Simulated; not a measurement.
# RbCu2Br3: a trial structure relaxed, part 2 of 4

Where does RbCu2Br3 go from the start given, structure listed in a database for this formula (Cmcm, No. 63)?

DFT PBE, scalar-relativistic, plane waves, PAW. Earlier steps stand in the parts before.

**3. Full relaxation**

Contents of input.yaml:

```yaml
crystal:
  lattice:
    - [5.0738619809, -6.4199811976, 0.0]
    - [5.0738619809, 6.4199811976, 0.0]
    - [0.0, 0.0, 5.20152453]
  atoms:
    - { symbol: Rb, position: [0.29981475, 0.70018525, 0.75] }
    - { symbol: Rb, position: [0.70018525, 0.29981475, 0.25] }
    - { symbol: Cu, position: [0.17187123, 0.17187123, 0.0] }
    - { symbol: Cu, position: [0.17187123, 0.17187123, 0.5] }
    - { symbol: Cu, position: [0.82812877, 0.82812877, 0.5] }
    - { symbol: Cu, position: [0.82812877, 0.82812877, 0.0] }
    - { symbol: Br, position: [0.41789506, 0.16055964, 0.75] }
    - { symbol: Br, position: [0.89210753, 0.10789247, 0.75] }
    - { symbol: Br, position: [0.58210494, 0.83944036, 0.25] }
    - { symbol: Br, position: [0.83944036, 0.58210494, 0.75] }
    - { symbol: Br, position: [0.10789247, 0.89210753, 0.25] }
    - { symbol: Br, position: [0.16055964, 0.41789506, 0.25] }
basis:
  ecutwfc: 420
kpoints:
  mp_grid: { grid: [4, 4, 6] }
hamiltonian:
  xc: pbe
scf:
  occupations: { method: gaussian, width: 0.02 }
output:
  forces: true
  stress: true
  eigenvalues: true
relax:
  adjacent_minimum: "off"
  f_tol: 0.01
  max_steps: 80
  cell: { stress_tol: 0.05 }
```

Launch:

```bash
dft run input.yaml --threads 1 --pin off --max-ram 2560MiB --backend cpu --events-out ev --progress --plain --runs-dir out
```

Log:

```text
Warning: RAYON_NUM_THREADS=1 ignored (pool sized by the plan → 1); use --threads N
Engine: dft, aarch64-unknown-linux-gnu
Pseudopotentials: kind: paw
Pseudopotential: Rb, paw, valence charge 9, recommended cutoff 420 eV (normal), Rb.paw
Pseudopotential: Cu, paw, valence charge 19, recommended cutoff 420 eV (normal), Cu.paw
Pseudopotential: Br, paw, valence charge 7, recommended cutoff 420 eV (normal), Br.paw
Functional definition: PBE
  parameter kappa = 0.804
  parameter beta = 0.06672455060314922
  exchange = pbe_x(kappa = kappa, mu = beta*pi^2/3)
  correlation = pbe_c(beta = beta)
Crystal: 12 atoms, lattice volume = 338.870 Å³
Basis set: ecut = 420 eV, 6621 PW (Γ), exchange–correlation on 120×120×72 points (8 copies of the dense FFT grid, shifted against one another)
Bands: 82, of which v1, the nominal top of the filled ones, is band 68 counted from 1 (67 counted from 0)
Symmetry: 8 space group operations
Space group: Cmcm (ITA 63), of the structure as read, at distance tolerance 7.0e-5 Å
k-points: 28 of 96
Non-local potential: Rb, projectors of the file, l = 0: 3, l = 1: 2, l = 2: 2
Non-local potential: Cu, projectors of the file, l = 0: 3, l = 1: 2, l = 2: 3, l = 3: 1
Non-local potential: Br, projectors of the file, l = 0: 2, l = 1: 2, l = 2: 2
PAW form: soft (Blöchl's): semilocal exchange-correlation on the pseudo side does not see the compensation charge
PAW one-centre angular grid: Rb, 110 points (default); XC on 64 Gauss nodes
PAW one-centre angular grid: Cu, 590 points (default); XC on 64 Gauss nodes
PAW one-centre angular grid: Br, 110 points (default); XC on 64 Gauss nodes
Initial density: superposition of atomic densities (neutral atoms: chi_scale 0, normalization atom), corrected by the library's trained network
Initial wavefunctions: pseudopotential atomic-orbital guess
Functional: x = pbe(κ = 0.804, μ = 0.2195149727645171), c = pbe(β = 0.06672455060314922)
SCF iter   1: F=—  HF=-49743.751065 eV  |F-HF|=—  |Δ(HF+E_count)|=         —  Δρ=9.36e-4  dr2=5.45e-3  ethr=1.77e-3  ⟨swp⟩=7.7  Hψ=10157  notcnv=0  defer=40
preconditioner: auto → Resta (q_TF=auto, 2.343 Å⁻¹)  ε∞=5.2  [insulator: Δε(μ)=1.709 eV  Ē_g=9.793 eV  σ=0.020 eV  W_gap=1.00  n_scr=72 (ndim 8)  ℏωp=20.2 eV  f_vac=0.126  D(μ)=0.00/eV (n_scr^D=0)  ε∞_Penn≈5.2]
SCF iter   2: F=—  HF=-49743.758651 eV  |F-HF|=—  |Δ(HF+E_count)|=   7.59e-3  Δρ=4.93e-4  dr2=6.01e-4  ethr=4.01e-6  ⟨swp⟩=3.3  Hψ=5945  notcnv=0  defer=225
SCF iter   3: F=—  HF=-49743.759076 eV  |F-HF|=—  |Δ(HF+E_count)|=   4.25e-4  Δρ=2.67e-4  dr2=1.89e-4  ethr=4.42e-7  ⟨swp⟩=2.0  Hψ=3282  notcnv=0  defer=225
SCF iter   4: F=—  HF=-49743.759388 eV  |F-HF|=—  |Δ(HF+E_count)|=   3.12e-4  Δρ=4.29e-4  dr2=4.09e-4  ethr=1.39e-7  ⟨swp⟩=2.0  Hψ=3962  notcnv=0  defer=225  recentre
SCF iter   5: F=—  HF=-49743.759315 eV  |F-HF|=—  |Δ(HF+E_count)|=   7.34e-5  Δρ=4.83e-5  dr2=1.18e-5  ethr=1.39e-7  ⟨swp⟩=2.0  Hψ=3850  notcnv=0  defer=225
SCF iter   6: F=—  HF=-49743.759567 eV  |F-HF|=—  |Δ(HF+E_count)|=   2.53e-4  Δρ=2.10e-5  dr2=1.62e-6  ethr=8.66e-9  ⟨swp⟩=2.0  Hψ=3458  notcnv=0  defer=225
SCF iter   7: F=-49743.759568 eV  HF=-49743.759568 eV  |F-HF|=2.62e-8  |Δ(HF+E_count)|=   5.93e-7  Δρ=2.63e-6  dr2=3.45e-8  ethr=7.35e-11  ⟨swp⟩=12.1  Hψ=12447  notcnv=0
SCF 1 converged in 7 iterations: F = -49743.759568 eV  dr2 = 3.45e-8
relax step   1: F+E_penalty+E_count = -49743.75956788 eV  Δ(F+E_penalty+E_count) = +0.000e0 eV  max|allowed force component| = 8.847e-2 eV/Å  Δτ_max = 0.0000 Å  P = +1.294 GPa  Ω = 338.870 Å³  (7 SCF iters, dr2 threshold 1.00e-7 eV, accepted)
Crystal: 12 atoms, lattice volume = 350.319 Å³
Basis set: ecut = 420 eV, 6865 PW (Γ), exchange–correlation on 120×120×72 points (8 copies of the dense FFT grid, shifted against one another)
Initial density: handed on by an earlier stage of this run
Initial wavefunctions: those handed on with the density
iter 1 solved again at ethr=1.61e-5 eV; its pass at ethr=3.10e-3 eV (dr2=2.19e-2 eV) is discarded
SCF iter   1: F=—  HF=-49743.823133 eV  |F-HF|=—  |Δ(HF+E_count)|=         —  Δρ=1.77e-3  dr2=2.24e-2  ethr=1.61e-5  ⟨swp⟩=4.6  Hψ=11344  notcnv=0
preconditioner: auto → Resta (q_TF=auto, 2.330 Å⁻¹)  ε∞=5.2  [insulator: Δε(μ)=1.676 eV  Ē_g=9.711 eV  σ=0.020 eV  W_gap=1.00  n_scr=72 (ndim 8)  ℏωp=19.8 eV  f_vac=0.144  D(μ)=0.00/eV (n_scr^D=0)  ε∞_Penn≈5.2]
SCF iter   2: F=—  HF=-49743.817763 eV  |F-HF|=—  |Δ(HF+E_count)|=   5.37e-3  Δρ=8.23e-4  dr2=6.15e-3  ethr=1.61e-5  ⟨swp⟩=2.4  Hψ=3933  notcnv=0
SCF iter   3: F=—  HF=-49743.816976 eV  |F-HF|=—  |Δ(HF+E_count)|=   7.87e-4  Δρ=1.44e-3  dr2=4.56e-3  ethr=4.52e-6  ⟨swp⟩=3.0  Hψ=3967  notcnv=0
SCF iter   4: F=—  HF=-49743.815812 eV  |F-HF|=—  |Δ(HF+E_count)|=   1.16e-3  Δρ=2.47e-4  dr2=3.28e-4  ethr=3.35e-6  ⟨swp⟩=2.6  Hψ=4000  notcnv=0
SCF iter   5: F=—  HF=-49743.815984 eV  |F-HF|=—  |Δ(HF+E_count)|=   1.72e-4  Δρ=7.40e-5  dr2=2.17e-5  ethr=2.41e-7  ⟨swp⟩=2.1  Hψ=3103  notcnv=0
SCF iter   6: F=-49743.815995 eV  HF=-49743.815994 eV  |F-HF|=1.09e-6  |Δ(HF+E_count)|=   1.02e-5  Δρ=1.24e-5  dr2=7.22e-7  ethr=8.82e-10  ⟨swp⟩=8.6  Hψ=13182  notcnv=0
SCF 2 converged in 6 iterations: F = -49743.815995 eV  dr2 = 7.22e-7
relax step   2: F+E_penalty+E_count = -49743.81599497 eV  Δ(F+E_penalty+E_count) = -5.643e-2 eV  max|allowed force component| = 3.779e-2 eV/Å  Δτ_max = 0.0385 Å  P = +0.548 GPa  Ω = 350.319 Å³  energy of the carried Pulay correction = -2.143e-3 eV  (6 SCF iters, dr2 threshold 1.20e-6 eV, accepted)
Crystal: 12 atoms, lattice volume = 361.817 Å³
Basis set: ecut = 420 eV, 7099 PW (Γ), exchange–correlation on 120×120×72 points (8 copies of the dense FFT grid, shifted against one another)
iter 1 solved again at ethr=1.83e-5 eV; its pass at ethr=3.10e-3 eV (dr2=2.48e-2 eV) is discarded
SCF iter   1: F=—  HF=-49743.842650 eV  |F-HF|=—  |Δ(HF+E_count)|=         —  Δρ=1.74e-3  dr2=2.53e-2  ethr=1.83e-5  ⟨swp⟩=4.2  Hψ=12336  notcnv=0
preconditioner: auto → Resta (q_TF=auto, 2.318 Å⁻¹)  ε∞=5.1  [insulator: Δε(μ)=1.641 eV  Ē_g=9.637 eV  σ=0.020 eV  W_gap=1.00  n_scr=76 (ndim 8)  ℏωp=19.5 eV  f_vac=0.163  D(μ)=0.00/eV (n_scr^D=0)  ε∞_Penn≈5.1]
SCF iter   2: F=—  HF=-49743.836363 eV  |F-HF|=—  |Δ(HF+E_count)|=   6.29e-3  Δρ=8.77e-4  dr2=6.92e-3  ethr=1.83e-5  ⟨swp⟩=2.3  Hψ=3932  notcnv=0
SCF iter   3: F=—  HF=-49743.834107 eV  |F-HF|=—  |Δ(HF+E_count)|=   2.26e-3  Δρ=2.30e-4  dr2=3.96e-4  ethr=5.09e-6  ⟨swp⟩=3.1  Hψ=3976  notcnv=0
SCF iter   4: F=—  HF=-49743.834406 eV  |F-HF|=—  |Δ(HF+E_count)|=   2.99e-4  Δρ=5.20e-4  dr2=5.99e-4  ethr=2.91e-7  ⟨swp⟩=2.0  Hψ=4331  notcnv=0
SCF iter   5: F=—  HF=-49743.834262 eV  |F-HF|=—  |Δ(HF+E_count)|=   1.44e-4  Δρ=1.49e-4  dr2=5.33e-5  ethr=2.91e-7  ⟨swp⟩=2.0  Hψ=4168  notcnv=0
SCF iter   6: F=—  HF=-49743.834261 eV  |F-HF|=—  |Δ(HF+E_count)|=   1.03e-6  Δρ=1.99e-5  dr2=1.58e-6  ethr=3.92e-8  ⟨swp⟩=2.6  Hψ=3705  notcnv=0
SCF iter   7: F=-49743.834263 eV  HF=-49743.834262 eV  |F-HF|=1.42e-7  |Δ(HF+E_count)|=   1.38e-6  Δρ=4.74e-6  dr2=9.92e-8  ethr=6.30e-10  ⟨swp⟩=9.3  Hψ=10546  notcnv=0
SCF 3 converged in 7 iterations: F = -49743.834263 eV  dr2 = 9.92e-8
relax step   3: F+E_penalty+E_count = -49743.83426255 eV  Δ(F+E_penalty+E_count) = -1.827e-2 eV  max|allowed force component| = 1.670e-2 eV/Å  Δτ_max = 0.0495 Å  P = +0.050 GPa  Ω = 361.817 Å³  energy of the carried Pulay correction = -4.224e-3 eV  (7 SCF iters, dr2 threshold 8.57e-7 eV, accepted)
[... 12 lines left out ...]
relax step   4: F+E_penalty+E_count = -49743.83541433 eV  Δ(F+E_penalty+E_count) = -1.152e-3 eV  max|allowed force component| = 1.058e-2 eV/Å  Δτ_max = 0.0231 Å  P = -0.040 GPa  Ω = 363.969 Å³  energy of the carried Pulay correction = -4.606e-3 eV  (7 SCF iters, dr2 threshold 3.87e-8 eV, accepted)
[... 12 lines left out ...]
relax step   5: F+E_penalty+E_count = -49743.83598271 eV  Δ(F+E_penalty+E_count) = -5.684e-4 eV  max|allowed force component| = 5.244e-3 eV/Å  Δτ_max = 0.0220 Å  P = -0.044 GPa  Ω = 364.982 Å³  energy of the carried Pulay correction = -4.785e-3 eV  (7 SCF iters, dr2 threshold 1.83e-8 eV, accepted)
[... 12 lines left out ...]
relax step   6: F+E_penalty+E_count = -49743.83617676 eV  Δ(F+E_penalty+E_count) = -1.941e-4 eV  max|allowed force component| = 1.202e-2 eV/Å  Δτ_max = 0.0083 Å  P = -0.025 GPa  Ω = 364.806 Å³  energy of the carried Pulay correction = -4.754e-3 eV  (7 SCF iters, dr2 threshold 1.28e-8 eV, accepted)
[... 12 lines left out ...]
relax step   7: F+E_penalty+E_count = -49743.83631418 eV  Δ(F+E_penalty+E_count) = -1.374e-4 eV  max|allowed force component| = 3.030e-3 eV/Å  Δτ_max = 0.0063 Å  P = +0.006 GPa  Ω = 364.284 Å³  energy of the carried Pulay correction = -4.662e-3 eV  (7 SCF iters, dr2 threshold 9.03e-9 eV, accepted)
Initial wavefunctions: pseudopotential atomic-orbital guess (no wavefunctions were taken with the density)
iter 1 solved again at ethr=9.73e-7 eV; its pass at ethr=3.10e-3 eV (dr2=1.32e-3 eV) is discarded
SCF iter   1: F=—  HF=-49743.794275 eV  |F-HF|=—  |Δ(HF+E_count)|=         —  Δρ=5.95e-4  dr2=5.14e-5  ethr=9.73e-7  ⟨swp⟩=4.7  Hψ=16843  notcnv=0
preconditioner: auto → Resta (q_TF=auto, 2.315 Å⁻¹)  ε∞=5.1  [insulator: Δε(μ)=1.652 eV  Ē_g=9.621 eV  σ=0.020 eV  W_gap=1.00  n_scr=76 (ndim 8)  ℏωp=19.5 eV  f_vac=0.167  D(μ)=0.00/eV (n_scr^D=0)  ε∞_Penn≈5.1]
SCF iter   2: F=—  HF=-49743.827120 eV  |F-HF|=—  |Δ(HF+E_count)|=   3.28e-2  Δρ=3.01e-4  dr2=9.00e-6  ethr=3.78e-8  ⟨swp⟩=2.4  Hψ=4233  notcnv=0  defer=7
SCF iter   3: F=—  HF=-49743.839549 eV  |F-HF|=—  |Δ(HF+E_count)|=   1.24e-2  Δρ=5.58e-5  dr2=1.30e-6  ethr=6.62e-9  ⟨swp⟩=2.9  Hψ=4179  notcnv=0  defer=7
SCF iter   4: F=—  HF=-49743.839984 eV  |F-HF|=—  |Δ(HF+E_count)|=   4.35e-4  Δρ=3.44e-5  dr2=2.45e-6  ethr=9.57e-10  ⟨swp⟩=2.0  Hψ=4191  notcnv=0  defer=7  recentre
SCF iter   5: F=—  HF=-49743.839991 eV  |F-HF|=—  |Δ(HF+E_count)|=   7.32e-6  Δρ=7.19e-6  dr2=1.76e-7  ethr=9.57e-10  ⟨swp⟩=2.0  Hψ=4101  notcnv=0  defer=7
SCF iter   6: F=—  HF=-49743.839995 eV  |F-HF|=—  |Δ(HF+E_count)|=   3.83e-6  Δρ=1.25e-6  dr2=1.62e-8  ethr=1.30e-10  ⟨swp⟩=2.0  Hψ=3519  notcnv=0  defer=7
SCF iter   7: F=—  HF=-49743.839995 eV  |F-HF|=—  |Δ(HF+E_count)|=   2.92e-8  Δρ=9.15e-7  dr2=2.98e-9  ethr=1.19e-11  ⟨swp⟩=2.0  Hψ=3611  notcnv=0  defer=7
SCF iter   8: F=-49743.839995 eV  HF=-49743.839995 eV  |F-HF|=2.62e-10  |Δ(HF+E_count)|=   8.54e-9  Δρ=1.32e-7  dr2=1.11e-10  ethr=1.00e-12  ⟨swp⟩=5.2  Hψ=10728  notcnv=0
SCF 8 converged in 8 iterations: F = -49743.839995 eV  dr2 = 1.11e-10
relax step   8: F+E_penalty+E_count = -49743.83999521 eV  Δ(F+E_penalty+E_count) = -3.681e-3 eV  max|allowed force component| = 2.675e-3 eV/Å  Δτ_max = 0.0000 Å  P = -0.005 GPa  Ω = 364.284 Å³  stress off target by 9.70e-3 GPa  SCF on the basis re-selected at this cell (its energy is not comparable with the rows above)  (8 SCF iters)
basis re-selected at this cell: Δ(F+E_penalty+E_count) = -3.681e-3 eV, ΔP = -0.010 GPa vs the last step (what re-selecting the basis moved, of the pressure what is left beyond the Pulay correction that the steps carried, after the strain that the cell walked since its last selection, with what the two solves' SCF thresholds leave and, on support functions, any second-order correction that the steps lacked; it is no measure of the basis error at this ecutwfc). This SCF's stress stands 9.70e-3 GPa from its target on what of the cell is left free (relax.cell.stress_tol is 5.00e-2 GPa) and its largest allowed force component is 2.67e-3 eV/Å (relax.f_tol is 1.00e-2 eV/Å): within both
SCF converged after 8 iterations
Free energy (F): -49743.839995 eV
Harris-Foulkes:  -49743.839995 eV  (|F-HF|=2.62e-10)
Internal energy: -49743.839995 eV  (E = F + TS)
E sigma→0 (E₀):  -49743.839995 eV
Fermi energy:    5.157926 eV
--- Per-component energies (eV) ---
  E_band       = -2505.902187
  E_kinetic    = 2386.823418
  E_local      = -33584.120454  (includes V_loc(G=0)·N_el)
  E_nonlocal   = 2387.409512
  E_hartree    = 14849.676776
  E_xc         = -2197.565188
  E_vxc        = -1345.806366  (∫ρ·V_xc dr)
  E_paw        = -25420.939456  (= ΣΔE_a)
  E_vpaw       = -2049.562368  (= ΣTr[D̂ρ^β])
  E_aug_tail   = 0.001101  (compensation charges beyond the density's cutoff)
  E_ewald      = -8165.125705
  E_smearing   = -0.000000  (= −TS)
  E_closure    = -0.000000  (closes the sum)
  Σ components = -49743.839995   (vs F -49743.839995, Δ=0.00e0)
--- Forces (eV/Å), atoms counted from 1 ---
  atom   1  Rb     0.00000000    -0.00097892     0.00000000
  atom   2  Rb     0.00000000     0.00097892     0.00000000
  atom   3  Cu    -0.00264223    -0.00000000    -0.00000000
  atom   4  Cu    -0.00264223     0.00000000     0.00000000
  atom   5  Cu     0.00264223     0.00000000     0.00000000
  atom   6  Cu     0.00264223     0.00000000    -0.00000000
  atom   7  Br    -0.00075134    -0.00120616     0.00000000
  atom   8  Br     0.00000000     0.00267477     0.00000000
  atom   9  Br     0.00075134     0.00120616     0.00000000
  atom  10  Br     0.00075134    -0.00120616     0.00000000
  atom  11  Br     0.00000000    -0.00267477     0.00000000
  atom  12  Br    -0.00075134     0.00120616     0.00000000
  max |Σ_I F_I| component: 4.34e-19 eV/Å
--- Stress (GPa, compression-positive) ---
       -0.009697       0.000000       0.000000
        0.000000      -0.000799       0.000000
        0.000000       0.000000      -0.003532
  P = ⅓ Tr σ = -0.0047 GPa (-0.047 kbar)
--- Band table (eV; the first three rows and the last of 28) ---
  k-point 0: bands = ["-106.4375", "-106.4375", "-106.4342", "-106.4342", "-63.9452", "-63.9452", "-63.9021", "-63.9020", "-63.8402", "-63.8402", "-63.8360", "-63.8360", "-63.8032", "-63.8029", "-63.7994", "-63.7992", "-22.2841", "-22.2835", "-10.9575", "-10.6082", "-10.4937", "-10.4732", "-10.4281", "-10.3772", "-6.3872", "-6.3788", "-6.3714", "-6.3670", "-6.3636", "-6.3399", "-1.0060", "-0.8250", "-0.0293", "0.3205", "0.4212", "0.6465", "0.6634", "0.6840", "0.8414", "1.0182", "1.1330", "1.1464", "1.1750", "1.1828", "1.3344", "1.4935", "1.7940", "1.8436", "2.3533", "2.5248", "3.0140", "3.3851", "3.4428", "3.4564", "3.5200", "3.5559", "3.5709", "3.6240", "3.6563", "3.7383", "3.7406", "3.7946", "3.9135", "3.9143", "4.1506", "4.1525", "4.2479", "4.3319", "5.9840", "7.5353", "7.9538", "8.4991", "8.5951", "8.9620", "9.0179", "9.0600", "9.5355", "9.5965", "10.0220", "10.2235", "10.8784", "10.9168"]
  k-point 1: bands = ["-106.4373", "-106.4373", "-106.4344", "-106.4344", "-63.9423", "-63.9423", "-63.9049", "-63.9049", "-63.8399", "-63.8399", "-63.8363", "-63.8363", "-63.8029", "-63.8027", "-63.7996", "-63.7994", "-22.2838", "-22.2833", "-10.9297", "-10.6189", "-10.4851", "-10.4706", "-10.4281", "-10.3964", "-6.3907", "-6.3820", "-6.3744", "-6.3695", "-6.3661", "-6.3467", "-0.9605", "-0.7626", "-0.2180", "0.1331", "0.5735", "0.6480", "0.6507", "0.6557", "0.9322", "0.9802", "0.9823", "1.1248", "1.1986", "1.2714", "1.3857", "1.5274", "1.7479", "1.7555", "2.4436", "2.5957", "3.0430", "3.3489", "3.3703", "3.4439", "3.4761", "3.4775", "3.5869", "3.5878", "3.5894", "3.6708", "3.8016", "3.8428", "3.9812", "4.0271", "4.1271", "4.1692", "4.1803", "4.2538", "6.3594", "7.6391", "7.8408", "8.4579", "8.7291", "8.7706", "9.1557", "9.2143", "9.5721", "9.7362", "10.1111", "10.3283", "10.7761", "11.0797"]
  k-point 2: bands = ["-106.4367", "-106.4367", "-106.4351", "-106.4350", "-63.9344", "-63.9344", "-63.9128", "-63.9128", "-63.8392", "-63.8392", "-63.8371", "-63.8371", "-63.8022", "-63.8020", "-63.8003", "-63.8001", "-22.2831", "-22.2829", "-10.8539", "-10.6643", "-10.4645", "-10.4641", "-10.4322", "-10.4315", "-6.3984", "-6.3923", "-6.3772", "-6.3737", "-6.3699", "-6.3614", "-0.8160", "-0.6290", "-0.4228", "-0.2234", "0.6207", "0.6472", "0.6505", "0.6599", "0.8021", "0.8389", "1.0948", "1.1260", "1.1323", "1.3630", "1.5495", "1.5856", "1.6081", "1.6622", "2.6819", "2.7834", "3.1095", "3.2523", "3.2782", "3.3013", "3.3408", "3.3488", "3.5103", "3.5392", "3.5801", "3.5917", "3.9200", "3.9539", "4.0514", "4.0532", "4.1254", "4.1402", "4.1651", "4.2142", "7.0832", "7.5854", "7.6568", "7.9326", "8.7111", "9.1072", "9.5766", "9.7579", "10.2179", "10.2469", "10.3318", "10.6815", "10.7858", "10.8795"]
  k-point 27: bands = ["-106.4359", "-106.4359", "-106.4359", "-106.4359", "-63.9236", "-63.9236", "-63.9236", "-63.9236", "-63.8382", "-63.8382", "-63.8381", "-63.8381", "-63.8013", "-63.8013", "-63.8010", "-63.8010", "-22.2827", "-22.2827", "-10.7354", "-10.7354", "-10.4742", "-10.4742", "-10.4449", "-10.4449", "-6.3969", "-6.3969", "-6.3730", "-6.3730", "-6.3703", "-6.3703", "-0.4147", "-0.4147", "-0.3687", "-0.3687", "0.3201", "0.3201", "0.4216", "0.4216", "0.8926", "0.8926", "1.1185", "1.1185", "1.1463", "1.1463", "1.6029", "1.6029", "1.6871", "1.6871", "3.0190", "3.0190", "3.0643", "3.0643", "3.2138", "3.2138", "3.2208", "3.2208", "3.5764", "3.5764", "3.5844", "3.5844", "3.8504", "3.8504", "3.9780", "3.9780", "4.1261", "4.1261", "4.2500", "4.2500", "7.8702", "7.8702", "8.4005", "8.4005", "9.2603", "9.2603", "9.9847", "9.9847", "10.2204", "10.2204", "10.3159", "10.3159", "10.6893", "10.6893"]
--- Relaxed structure (7 steps of the walk, 7 accepted, 1 SCFs on fresh bases) ---
  F+E_penalty+E_count = -49743.83999521 eV   max|allowed force component| = 2.675e-3 eV/Å   (the final SCF, on the basis selected at the relaxed cell)
  cell:  # Å, volume = 364.2844 Å³
    - [5.1645444759722485, -6.724907317253197, 0.0]
    - [5.1645444759722485, 6.724907317253197, 0.0]
    - [0.0, 0.0, 5.244357028324371]
  atoms:
    - { symbol: Rb, position: [0.28850408069140143, 0.7114959193085986, 0.7499999999999999] }
    - { symbol: Rb, position: [0.7114959193085986, 0.28850408069140143, 0.25] }
    - { symbol: Cu, position: [0.1765356663452345, 0.1765356663452345, -6.171043166541393e-35] }
    - { symbol: Cu, position: [0.1765356663452345, 0.1765356663452345, 0.5] }
    - { symbol: Cu, position: [0.8234643336547658, 0.8234643336547658, 0.5] }
    - { symbol: Cu, position: [0.8234643336547658, 0.8234643336547658, 8.176632195667344e-35] }
    - { symbol: Br, position: [0.41438545245454156, 0.1632877942862992, 0.7499999999999999] }
    - { symbol: Br, position: [0.8990502456610701, 0.10094975433893, 0.7499999999999999] }
    - { symbol: Br, position: [0.5856145475454584, 0.8367122057137009, 0.25] }
    - { symbol: Br, position: [0.8367122057137009, 0.5856145475454584, 0.7499999999999999] }
    - { symbol: Br, position: [0.10094975433893, 0.8990502456610701, 0.25] }
    - { symbol: Br, position: [0.1632877942862992, 0.41438545245454156, 0.25] }
```

Run time: 8.9 min. Hardware: 1 thread of Arm Neoverse V1, shared host; peak memory 0.93 GiB.

The steps of the relaxation:

```csv
step,E - E(step 1) (eV/cell),largest force component (eV/Å),pressure (GPa),volume (Å³)
1,0.0000,0.0885,1.29,338.87
2,-0.0564,0.0378,0.55,350.32
3,-0.0747,0.0167,0.05,361.82
4,-0.0758,0.0106,-0.04,363.97
5,-0.0764,0.0052,-0.04,364.98
6,-0.0766,0.0120,-0.03,364.81
7,-0.0767,0.0030,0.01,364.28
8,-0.0804,0.0027,0.00,364.28
```

Step 1 is the start. Step 8 repeats the geometry before it on a plane-wave basis chosen anew for that cell, so its energy need not be comparable with the rows above.

Lengths and angles in the start's conventional setting:

|  | before | after | change |
| --- | --- | --- | --- |
| a (Å) | 10.148 | 10.329 | +1.8 % |
| b (Å) | 12.840 | 13.450 | +4.7 % |
| c (Å) | 5.202 | 5.244 | +0.8 % |
| volume (Å³/atom) | 28.24 | 30.36 | +7.5 % |
| shortest distance (Å) | 2.416 | 2.432 | +0.7 % |
| space group (0.01 Å) | Cmcm | Cmcm | same |

The run keeps the 8 symmetry operations of the start, so it could not have lowered the symmetry.

[end of part 2 of 4]
